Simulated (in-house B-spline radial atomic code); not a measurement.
# Ar: ionisation energy by several methods

Wanted: one ionisation energy, Ar to configuration [Ne] 3s2 3p5, up the ladder of functionals.

Program: in-house B-spline radial atomic code version 1. Level of theory: non-relativistic, several functionals, spin-polarised; spherical all-electron atom at the radial basis limit. These are calculated values, not measurements, unless marked.

## 1. The system

| Property | Result |
| --- | --- |
| element | argon (Z = 18) |
| charge | 0 |
| electrons | 18 |
| configuration | [Ne] 3s2 3p6 |
| nucleus | point |

Outer shells as boxes (Hund's rule):

[Ne] 3s2 3p6
```
[Ne] core
3s [↑↓]
3p [↑↓][↑↓][↑↓]
```

Where spins are not typed, each open shell is filled with up spins first.

## 2. LDA (PW92)

Settings of the run:

```ini
Z = 18
electrons = 18.0
configuration = [Ne] 3s2 3p6
hamiltonian = nr
method = lda,pw
spin_polarised = True
```

## 3. RPBE, a GGA

Settings of the run:

```ini
Z = 18
electrons = 18.0
configuration = [Ne] 3s2 3p6
hamiltonian = nr
method = rpbe,pbe
spin_polarised = True
```

## 4. AM05, a GGA

Settings of the run:

```ini
Z = 18
electrons = 18.0
configuration = [Ne] 3s2 3p6
hamiltonian = nr
method = am05
spin_polarised = True
```

## 5. PBE, a GGA

Settings of the run:

```ini
Z = 18
electrons = 18.0
configuration = [Ne] 3s2 3p6
hamiltonian = nr
method = pbe,pbe
spin_polarised = True
```

## 6. OLYP, a GGA

Settings of the run:

```ini
Z = 18
electrons = 18.0
configuration = [Ne] 3s2 3p6
hamiltonian = nr
method = optx,lyp
spin_polarised = True
```

## 7. revTPSS, a meta-GGA

Settings of the run:

```ini
Z = 18
electrons = 18.0
configuration = [Ne] 3s2 3p6
hamiltonian = nr
method = revtpss,revtpss
spin_polarised = True
```

## 8. PBEsol, a GGA

Settings of the run:

```ini
Z = 18
electrons = 18.0
configuration = [Ne] 3s2 3p6
hamiltonian = nr
method = pbesol
spin_polarised = True
```

## 9. M06-L, a meta-GGA

Settings of the run:

```ini
Z = 18
electrons = 18.0
configuration = [Ne] 3s2 3p6
hamiltonian = nr
method = m06l
spin_polarised = True
```

The tabulated ionisation energy is 15.7596 ± 5e-07 eV (measured; NIST Atomic Spectra Database). What does each method give, and which comes nearest?

**Answer**, as computed:

| method | rung | total energy (hartree) | ΔSCF (eV) | −ε highest (eV) | ΔSCF less tabulated (eV) |
| --- | --- | --- | --- | --- | --- |
| LDA (PW92) | LDA | -525.9398 | 15.937 | 10.401 (3p up) | +0.177 |
| RPBE | GGA | -527.4980 | 15.784 | 10.259 (3p up) | +0.024 |
| AM05 | GGA | -526.0763 | 15.753 | 10.222 (3p up) | -0.006 |
| PBE | GGA | -527.3461 | 15.812 | 10.286 (3p up) | +0.052 |
| OLYP | GGA | -527.5848 | 15.768 | 10.242 (3p up) | +0.009 |
| PBEsol | GGA | -526.6066 | 15.773 | 10.249 (3p up) | +0.014 |
| revTPSS | meta-GGA | -527.3782 | 15.905 | 10.407 (3p up) | +0.145 |
| M06-L | meta-GGA | -527.5517 | 16.117 | 10.590 (3p up) | +0.358 |

Tables give 15.7596 ± 5e-07 eV (measured; NIST Atomic Spectra Database) for the ionisation energy. AM05 misses by -0.006 eV, the least, and M06-L by +0.358 eV (2.3 %), the most. Mean absolute error by rung (exchange-only levels left out): LDA 0.18 eV, GGA 0.02 eV, meta-GGA 0.25 eV. These runs lack relativity altogether, which can outweigh the gaps between the methods, so the nearest may be so by luck. PBE is off by +0.052 eV. Open shells are averaged (over orientations, and over spins where the run is restricted), while tables refer to the lowest levels. For the semilocal functionals minus the highest level recovers only 65 to 66 % of their own ΔSCF value, a mark of self-interaction.

**Sources of the measured values.**

From NIST Atomic Spectra Database: ionisation energy of Ar 15.7596 eV.

Time and hardware: 8 timed runs behind this needed 0.11 to 0.23 s of wall time each (median 0.12 s), on one thread (processor not recorded).
